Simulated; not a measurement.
**ZrH: a closer look at a trial structure**

The task, for ZrH: compute bands, density of states and charges, tighten the relaxation, test it by its phonons and get its elastic tensor.

Computed with an electronic-structure code (DFT PBE, scalar-relativistic, plane waves, PAW, unless a step's input says otherwise).

1 further run of the same task is left out (it didn't finish).

## Step 1: The structure to begin with

The structure is tetragonal, space group P4_2/mmc (No. 131). Conventional cell: a = 3.232 Å, b = 3.232 Å, c = 5.018 Å, α = 90.00°, β = 90.00°, γ = 90.00°. Zr (site symmetry mmm) is surrounded by 4 H at 2.05 Å. Around H (site symmetry -4m2) lie 4 Zr at 2.05 Å.

Structure file:

```cif
data_structure
_symmetry_space_group_name_H-M 'P4_2/mmc'
_symmetry_Int_Tables_number 131
_cell_length_a 3.2322
_cell_length_b 3.2322
_cell_length_c 5.0176
_cell_angle_alpha 90.000
_cell_angle_beta 90.000
_cell_angle_gamma 90.000
_cell_volume 52.42
loop_
_atom_site_label
_atom_site_type_symbol
_atom_site_symmetry_multiplicity
_atom_site_Wyckoff_symbol
_atom_site_fract_x
_atom_site_fract_y
_atom_site_fract_z
_atom_site_occupancy
Zr1 Zr 2 c 0.00000 0.50000 0.00000 1
H1 H 2 e 0.00000 0.00000 0.75000 1
```

At a tolerance of 0.05 Å it has space group P4_2/mmc (No. 131); it has 13.10 Å³/atom, an uncorrected energy of -0.43 eV/atom over the elements.

## Step 2: Electronic structure at the relaxed geometry

Contents of input.yaml:

```yaml
crystal:
  lattice:
    - [3.2321652952, 0.0, 0.0]
    - [0.0, 3.2321652952, 0.0]
    - [0.0, 0.0, 5.0176494652]
  atoms:
    - { symbol: Zr, position: [0.0, 0.5, 0.0] }
    - { symbol: Zr, position: [0.5, 0.0, 0.5] }
    - { symbol: H, position: [0.0, 0.0, 0.75] }
    - { symbol: H, position: [0.0, 0.0, 0.25] }
basis:
  ecutwfc: 420
kpoints:
  mp_grid: { grid: [14, 14, 10] }
  band_path:
    path:
      - [[0.0, 0.0, 0.0], [0.0, 0.5, 0.0], [0.5, 0.5, 0.0], [0.0, 0.0, 0.0], [0.0, 0.0, 0.5], [0.0, 0.5, 0.5], [0.5, 0.5, 0.5], [0.0, 0.0, 0.5]]
      - [[0.0, 0.5, 0.0], [0.0, 0.5, 0.5]]
      - [[0.5, 0.5, 0.0], [0.5, 0.5, 0.5]]
    npoints: 14
hamiltonian:
  xc: pbe
scf:
  occupations: { method: gaussian, width: 0.1 }
  n_extra_bands: 10
output:
  forces: true
  stress: true
  eigenvalues: true
  populations: true
  dos: { projected: true, de: 0.02, nscf_kmesh: { grid: [17, 17, 12] } }
  bader: true
  write_density: true
  write_potential: true
  elf: true
  volumetric_format: npy
```

Launch:

```bash
$ dft run input.yaml --threads 1 --pin off --max-ram 2560MiB --backend cpu --events-out ev --progress --plain --runs-dir out
```

Log, cut to the lines that bear on the results:

```text
Warning: RAYON_NUM_THREADS=1 ignored (pool sized by the plan → 1); use --threads N
scf.n_extra_bands = 10 over 13 filled bands (N_el = 26.0): the run solves 23 bands
[...]
Pseudopotentials: kind: paw
Pseudopotential: Zr, paw, valence charge 12, recommended cutoff 420 eV (normal), Zr.paw
Pseudopotential: H, paw, valence charge 1, recommended cutoff 420 eV (normal), H.paw
Functional definition: PBE
[...]
Crystal: 4 atoms, lattice volume = 52.419 Å³
Basis set: ecut = 420 eV, 1033 PW (Γ), exchange–correlation on 48×48×72 points (8 copies of the dense FFT grid, shifted against one another)
Bands: 23, of which v1, the nominal top of the filled ones, is band 13 counted from 1 (12 counted from 0)
Symmetry: 16 space group operations
Space group: P42/mmc (ITA 131), of the structure as read, at distance tolerance 3.7e-5 Å
k-points: 216 of 1960
[...]
SCF iter   1: F=—  HF=-8401.153927 eV  |F-HF|=—  |Δ(HF+E_count)|=         —  Δρ=6.43e-3  dr2=1.85e-2  ethr=1.77e-3  ⟨swp⟩=5.0  Hψ=20399  notcnv=0  defer=76
[...]
SCF iter   6: F=-8401.150377 eV  HF=-8401.150377 eV  |F-HF|=1.79e-9  |Δ(HF+E_count)|=   5.68e-8  Δρ=3.70e-6  dr2=3.27e-9  ethr=3.85e-10  ⟨swp⟩=11.6  Hψ=28631  notcnv=0
[...]
NSCF: frozen V_eff on 129 k-points
NSCF: frozen V_eff on 315 k-points
SCF converged after 6 iterations
Free energy (F): -8401.150377 eV
[...]
E sigma→0 (E₀):  -8401.145846 eV
Entropy (-TS):   -0.009061 eV (-2.265 meV/atom)
Fermi energy:    12.681072 eV
[...]
--- Forces (eV/Å), atoms counted from 1 ---
  atom   1  Zr     0.00000000     0.00000000     0.00000000
  atom   2  Zr     0.00000000     0.00000000     0.00000000
  atom   3  H      0.00000000     0.00000000     0.00000000
  atom   4  H      0.00000000     0.00000000     0.00000000
[...]
--- Stress (GPa, compression-positive) ---
        0.011310       0.000000       0.000000
        0.000000       0.011310       0.000000
        0.000000       0.000000       0.027252
  P = ⅓ Tr σ = 0.0166 GPa (0.166 kbar)
--- Band table (eV; the first three rows and the last of 216) ---
  k-point 0: bands = ["-36.2560", "-36.1572", "-14.6135", "-14.1144", "-14.1144", "-13.9452", "-13.9028", "-13.9028", "4.2198", "9.0538", "9.7142", "9.8540", "12.6649", "13.4425", "13.4425", "14.8152", "16.1112", "17.2035", "17.3492", "17.3492", "18.8008", "21.4603", "21.4741"]
[...]
--- Löwdin populations: 4 sites ---
  site symbol       q [e]
     0     Zr     11.7423
     1     Zr     11.7423
     2      H      1.1723
     3      H      1.1723
  spilling = 0.006570 (of n_electrons = 26.000000)
--- Bader charges: 4 sites ---
  site symbol  charge [e]  shift [e]
     0     Zr      0.8366     0.0006
     1     Zr      0.8367     0.0006
     2      H     -0.8367     0.0006
     3      H     -0.8367     0.0006
  estimated error of the sums over rays = 4.9e-4 e
```

Run time: 53 s. Hardware: 1 thread of Arm Neoverse V1, shared host; peak memory 0.5 GiB.

Site by site:

| atom | Löwdin electrons | Bader charge (e) | Bader volume (Å³) |
| --- | --- | --- | --- |
| Zr1 | 11.74 | +0.84 | 19.5 |
| Zr2 | 11.74 | +0.84 | 19.5 |
| H3 | 1.17 | -0.84 | 6.7 |
| H4 | 1.17 | -0.84 | 6.7 |

The Löwdin counts miss 0.17 of the 26 electrons, which the atomic orbitals do not span, so they are no charges.

bands.tsv at the labelled points (eV, zero at the Fermi level; the bands nearest the Fermi level):

```tsv
point	band 10	band 11	band 12	band 13	band 14	band 15	band 16	band 17
Γ	-3.63	-2.97	-2.83	-0.02	0.76	0.76	2.13	3.43
X	-5.47	-1.92	-0.79	-0.55	-0.24	1.72	1.95	2.33
M	-3.93	-2.86	-2.86	-1.84	2.89	3.86	4.25	4.25
Γ	-3.63	-2.97	-2.83	-0.02	0.76	0.76	2.13	3.43
Z	-6.72	-1.73	-1.73	-0.04	-0.04	1.85	1.85	2.40
R	-4.08	-2.74	-0.19	0.21	0.52	0.70	1.17	3.96
A	-5.47	-1.96	-1.96	-0.31	-0.31	1.58	1.58	5.15
Z	-6.72	-1.73	-1.73	-0.04	-0.04	1.85	1.85	2.40
X	-5.47	-1.92	-0.79	-0.55	-0.24	1.72	1.95	2.33
R	-4.08	-2.74	-0.19	0.21	0.52	0.70	1.17	3.96
M	-3.93	-2.86	-2.86	-1.84	2.89	3.86	4.25	4.25
A	-5.47	-1.96	-1.96	-0.31	-0.31	1.58	1.58	5.15
```

States per cell in windows of 1 eV, from dos.tsv and pdos.tsv (zero at the Fermi level):

```csv
from,to,total,Zr 5s,Zr 4d,H 1s
-8,-7,0.56,0.17,0.12,0.23
-7,-6,1.34,0.19,0.48,0.61
-6,-5,1.39,0.12,0.42,0.78
-5,-4,0.64,0.04,0.13,0.44
-4,-3,0.01,0.00,0.00,0.01
-3,-2,1.18,0.19,0.93,0.03
-2,-1,2.69,0.30,2.27,0.05
-1,0,2.13,0.14,1.85,0.01
0,1,2.27,0.09,2.07,0.01
1,2,2.61,0.06,2.47,0.01
2,3,2.30,0.05,2.15,0.02
3,4,2.78,0.04,2.61,0.04
4,5,2.56,0.09,2.26,0.10
5,6,1.32,0.27,0.61,0.15
```

Below -8 eV lie 16 or so more states.

Density in a lattice plane of the grid's cell (edges 3.23 and 5.02 Å, at 0.000 of the third edge), which holds Zr and H.

Ten even steps from '0' (0.11 e/Å³) to '9' (3.98 e/Å³):
```
0000000000000000
0000000000000000
1100000000000001
2210000000000012
4310000000000013
2210000111000012
1100012343210001
0000136888631000
0001369999963100
0001379878973100
0001369999963100
0000136888631000
1100012343210001
2210000111000012
4310000000000013
2210000000000012
1100000000000001
0000000000000000
0000000000000000
0000000000000000
```
Columns run along the first of these edges and rows up along the second, over one cell in 16 and 20 even steps from the bottom left corner. Atoms in the plane (fractional): Zr at (0.50, 0.50), H at (0.00, 0.75), H at (0.00, 0.25).

ELF in the same plane.

Ten even steps from '0' (0.03) to '9' (1.00):
```
2222234555432222
6544334444433445
9986433333334689
9997522111225799
9997411111114799
9995101232101599
9852125777521258
6421367777763124
2212577434775212
1113686202686311
2212577434775212
6421367777763124
9852125777521258
9995101232101599
9997411111114799
9997522111225799
9986433333334689
6544334444433445
2222234555432222
1112234555432211
```
Columns run along the first of these edges and rows up along the second, over one cell in 16 and 20 even steps from the bottom left corner. Atoms in the plane (fractional): Zr at (0.50, 0.50), H at (0.00, 0.75), H at (0.00, 0.25).

Both are smooth fields of the valence electrons: close to the nuclei they are not physical.

The highest ELF values outside the cores: 1.00 at H; 0.71 between the atoms, 1.9 Å from Zr.

## Step 3: Changing settings: ecutwfc 600 eV

Contents of input.yaml:

```yaml
crystal:
  lattice:
    - [3.2321652952, 0.0, 0.0]
    - [0.0, 3.2321652952, 0.0]
    - [0.0, 0.0, 5.0176494652]
  atoms:
    - { symbol: Zr, position: [0.0, 0.5, 0.0] }
    - { symbol: Zr, position: [0.5, 0.0, 0.5] }
    - { symbol: H, position: [0.0, 0.0, 0.75] }
    - { symbol: H, position: [0.0, 0.0, 0.25] }
basis:
  ecutwfc: "600 eV"
kpoints:
  mp_grid: { grid: [14, 14, 10] }
hamiltonian:
  xc: pbe
scf:
  occupations: { method: gaussian, width: 0.1 }
output:
  forces: true
  eigenvalues: true
  stress: true
```

Launch:

```bash
$ dft run input.yaml --threads 1 --pin off --max-ram 2560MiB --backend cpu --events-out ev --progress --plain --runs-dir out
```

Log, cut to the lines that bear on the results:

```text
Warning: RAYON_NUM_THREADS=1 ignored (pool sized by the plan → 1); use --threads N
[...]
[... 4 set-up lines as earlier in the session ...]
[...]
Crystal: 4 atoms, lattice volume = 52.419 Å³
Basis set: ecut = 600 eV, 1781 PW (Γ), exchange–correlation on 54×54×90 points (8 copies of the dense FFT grid, shifted against one another)
Bands: 17, of which v1, the nominal top of the filled ones, is band 13 counted from 1 (12 counted from 0)
[... 2 set-up lines as earlier in the session ...]
k-points: 216 of 1960
[...]
SCF iter   1: F=—  HF=-8401.157854 eV  |F-HF|=—  |Δ(HF+E_count)|=         —  Δρ=6.51e-3  dr2=1.88e-2  ethr=1.77e-3  ⟨swp⟩=4.6  Hψ=15209  notcnv=0
[...]
SCF converged after 6 iterations
Free energy (F): -8401.154942 eV
[...]
E sigma→0 (E₀):  -8401.150412 eV
Entropy (-TS):   -0.009060 eV (-2.265 meV/atom)
Fermi energy:    12.680819 eV
[...]
--- Forces (eV/Å), atoms counted from 1 ---
  atom   1  Zr     0.00000000     0.00000000     0.00000000
  atom   2  Zr     0.00000000     0.00000000     0.00000000
  atom   3  H      0.00000000     0.00000000    -0.00000000
  atom   4  H      0.00000000     0.00000000     0.00000000
[...]
--- Stress (GPa, compression-positive) ---
       -0.000119       0.000000       0.000000
        0.000000      -0.000119       0.000000
        0.000000       0.000000       0.015417
  P = ⅓ Tr σ = 0.0051 GPa (0.051 kbar)
--- Band table (eV; the first three rows and the last of 216) ---
  k-point 0: bands = ["-36.2566", "-36.1578", "-14.6138", "-14.1147", "-14.1147", "-13.9455", "-13.9031", "-13.9031", "4.2199", "9.0536", "9.7140", "9.8539", "12.6647", "13.4422", "13.4422", "14.8151", "16.1110"]
[...]
```

Run time: 16 s. Hardware: 1 thread of Arm Neoverse V1, shared host; peak memory 0.52 GiB.

| run | ending | energy change | pressure (GPa) | gap (eV) | force (eV/Å) | cycles | time |
| --- | --- | --- | --- | --- | --- | --- | --- |
| step 2 | converged | 0 | 0.0 | 0.00 | 0.00 | 6 | 53 s |
| variant | converged | -1.1 meV/atom | 0.0 | 0.00 | 0.00 | 6 | 16 s |

Changing the cutoff moves the energy by -1.1 meV/atom. More plane waves (600 against 420 eV) lower the energy, so the reference carries about that much basis error.

## Step 4: A stricter relaxation, on the response runs' mesh and smearing

Contents of input.yaml:

```yaml
crystal:
  lattice:
    - [3.2321652952, 0.0, 0.0]
    - [0.0, 3.2321652952, 0.0]
    - [0.0, 0.0, 5.0176494652]
  atoms:
    - { symbol: Zr, position: [0.0, 0.5, 0.0] }
    - { symbol: Zr, position: [0.5, 0.0, 0.5] }
    - { symbol: H, position: [0.0, 0.0, 0.75] }
    - { symbol: H, position: [0.0, 0.0, 0.25] }
basis:
  ecutwfc: 420
kpoints:
  mp_grid: { grid: [14, 14, 10] }
hamiltonian:
  xc: pbe
scf:
  occupations: { method: fermi_dirac, width: 0.15 }
output:
  forces: true
  stress: true
  eigenvalues: true
relax:
  adjacent_minimum: "off"
  f_tol: 0.001
  max_steps: 60
  cell: { stress_tol: 0.01 }
```

Launch:

```bash
$ dft run input.yaml --threads 1 --pin off --max-ram 2560MiB --backend cpu --events-out ev --progress --plain --runs-dir out
```

Log, cut to the lines that bear on the results:

```text
Warning: RAYON_NUM_THREADS=1 ignored (pool sized by the plan → 1); use --threads N
band count auto-derived: 18 (N_el = 26.0; filled up to band 13; 17 by the electrons, moments and atoms)
[...]
[... 4 set-up lines as earlier in the session ...]
[...]
Crystal: 4 atoms, lattice volume = 52.419 Å³
Basis set: ecut = 420 eV, 1033 PW (Γ), exchange–correlation on 48×48×72 points (8 copies of the dense FFT grid, shifted against one another)
Bands: 18, of which v1, the nominal top of the filled ones, is band 13 counted from 1 (12 counted from 0)
[... 2 set-up lines as earlier in the session ...]
k-points: 216 of 1960
[...]
        0.000000      -0.002532      -0.000000
        0.000000      -0.000000       0.003130
  P = ⅓ Tr σ = -0.0006 GPa (-0.006 kbar)
--- Band table (eV; the first three rows and the last of 216) ---
  k-point 0: bands = ["-36.2779", "-36.1797", "-14.6373", "-14.1407", "-14.1407", "-13.9727", "-13.9233", "-13.9233", "4.1936", "9.0213", "9.6915", "9.8347", "12.6480", "13.4117", "13.4117", "14.7909", "16.0773", "17.1708"]
[...]
--- Relaxed structure (3 steps of the walk, 2 accepted, 1 SCFs on fresh bases) ---
  F+E_penalty+E_count = -8401.22569637 eV   max|allowed force component| = 5.421e-19 eV/Å   (the final SCF, on the basis selected at the relaxed cell)
  cell:  # Å, volume = 52.5280 Å³
    - [3.235214289472065, 0.0, 0.0]
    - [0.0, 3.235214289472065, 0.0]
    - [0.0, 0.0, 5.018627529879018]
  atoms:
    - { symbol: Zr, position: [-2.3275925449837242e-37, 0.49999999999999994, -1.1514933183821778e-34] }
    - { symbol: Zr, position: [0.49999999999999994, 0.0, 0.5] }
    - { symbol: H, position: [-6.982777634951173e-37, 0.0, 0.75] }
    - { symbol: H, position: [-6.982777634951173e-37, 0.0, 0.25] }
```

Run time: 50 s. Hardware: 1 thread of Arm Neoverse V1, shared host; peak memory 0.46 GiB.

Step by step:

```
step  E - E(step 1) (eV/cell)  largest force component (eV/Å)  pressure (GPa)  volume (Å³)
   1                   0.0000                          0.0000            0.23        52.42
   2                   0.0006                          0.0000           -0.58        52.80
   3                   0.0000                          0.0000            0.00        52.53
   4                  -0.0001                          0.0000            0.00        52.53
```

Step 1 is the start. Step 4 repeats the geometry before it on a plane-wave basis chosen anew for that cell, so its energy need not be comparable with the rows above. Step 2 was tried and not accepted.

|  | before | after | change |
| --- | --- | --- | --- |
| a (Å) | 3.232 | 3.235 | +0.1 % |
| b (Å) | 3.232 | 3.235 | +0.1 % |
| c (Å) | 5.018 | 5.019 | 0.0 % |
| volume (Å³/atom) | 13.10 | 13.13 | +0.2 % |
| shortest distance (Å) | 2.046 | 2.047 | +0.1 % |
| space group (0.01 Å) | P4_2/mmc | P4_2/mmc | same |

The run keeps the 16 symmetry operations of the start, so it could not have lowered the symmetry.

## Step 5: Changed: pseudopotentials.kind nc, pseudopotentials.accuracy standard, dr2_threshold 1.0e-06, ecutwfc left out

Changes to input.yaml since step 4:

```diff
@@ -10,4 +10,2 @@
     - { symbol: H, position: [0.0, 0.0, 0.25] }
-basis:
-  ecutwfc: 420
 kpoints:
@@ -16,8 +14,10 @@
   xc: pbe
+  pseudopotentials: { kind: nc, accuracy: standard }
 scf:
   occupations: { method: fermi_dirac, width: 0.15 }
+  convergence: { dr2_threshold: 1.0e-06 }
 output:
   forces: true
+  eigenvalues: true
   stress: true
-  eigenvalues: true
 relax:
```

Launch:

```bash
$ dft run input.yaml --threads 1 --pin off --max-ram 2560MiB --backend cpu --events-out ev --progress --plain --runs-dir out
```

Log, cut to the lines that bear on the results:

```text
Warning: scf.convergence.dr2_threshold = 1e-6 eV is looser than this run's default, which is 1e-7 eV or tighter. The error in the forces grows as the threshold's square root, so leave the key out unless less accurate forces are enough
Warning: relax.cell: scf.convergence.dr2_threshold = 1e-6 eV is looser than the 1.6e-11 eV advised for a relaxation that steers and ends on the stress (1e-10 eV for each atom of the cell: 4, times the square of relax.cell.stress_tol = 0.01 GPa over its default 0.05). What an SCF threshold [...]
Warning: RAYON_NUM_THREADS=1 ignored (pool sized by the plan → 1); use --threads N
band count auto-derived: 18 (N_el = 26.0; filled up to band 13; 17 by the electrons, moments and atoms)
[...]
Pseudopotentials: kind: nc
Pseudopotential: Zr, nc, valence charge 12, recommended cutoff 897.975746 eV (normal), Zr.nc.paw (PseudoDojo's, or run here from an input of PseudoDojo's; its table is named by hamiltonian.pseudopotentials.accuracy)
[...]
  atom   2  Zr     0.00000000    -0.00000000     0.00000000
  atom   3  H      0.00000000     0.00000000     0.00000000
  atom   4  H      0.00000000     0.00000000     0.00000000
[...]
--- Stress (GPa, compression-positive) ---
       -0.005552       0.000000       0.000000
        0.000000      -0.005552       0.000000
        0.000000       0.000000       0.003329
  P = ⅓ Tr σ = -0.0026 GPa (-0.026 kbar)
--- Band table (eV; the first three rows and the last of 216) ---
  k-point 0: bands = ["-36.2069", "-36.1091", "-14.5624", "-14.0676", "-14.0676", "-13.9006", "-13.8537", "-13.8537", "4.2820", "9.1103", "9.7839", "9.9266", "12.7395", "13.5004", "13.5004", "14.8821", "16.1626", "17.2556"]
[...]
--- Relaxed structure (3 steps of the walk, 2 accepted, 1 SCFs on fresh bases) ---
  F+E_penalty+E_count = -2788.47886704 eV   max|allowed force component| = 2.168e-19 eV/Å   (the final SCF, on the basis selected at the relaxed cell)
  cell:  # Å, volume = 52.5621 Å³
    - [3.236169472715568, 0.0, 0.0]
    - [0.0, 3.236169472715568, 0.0]
    - [0.0, 0.0, 5.018921068187503]
  atoms:
    - { symbol: Zr, position: [2.3275925449837246e-37, 0.49999999999999994, 2.302986636764355e-34] }
    - { symbol: Zr, position: [0.49999999999999994, 0.0, 0.4999999999999999] }
    - { symbol: H, position: [2.3275925449837246e-37, 0.0, 0.7499999999999999] }
    - { symbol: H, position: [2.3275925449837246e-37, 0.0, 0.24999999999999994] }
```

It took 2.2 min on 1 thread of Arm Neoverse V1, shared host; peak memory 0.71 GiB.

| run | ending | energy change | pressure (GPa) | gap (eV) | force (eV/Å) | cycles | time |
| --- | --- | --- | --- | --- | --- | --- | --- |
| step 4 | converged | - | 0.0 | 0.00 | 0.00 | 27 | 50 s |
| variant | converged | not comparable | 0.0 | 0.00 | 0.00 | 15 | 2.2 min |

Total energies don't compare across a change of potentials. Cost: 15 SCF cycles against 27, 2.2 min against 50 s.

(Part 1 of 2 ends here.)
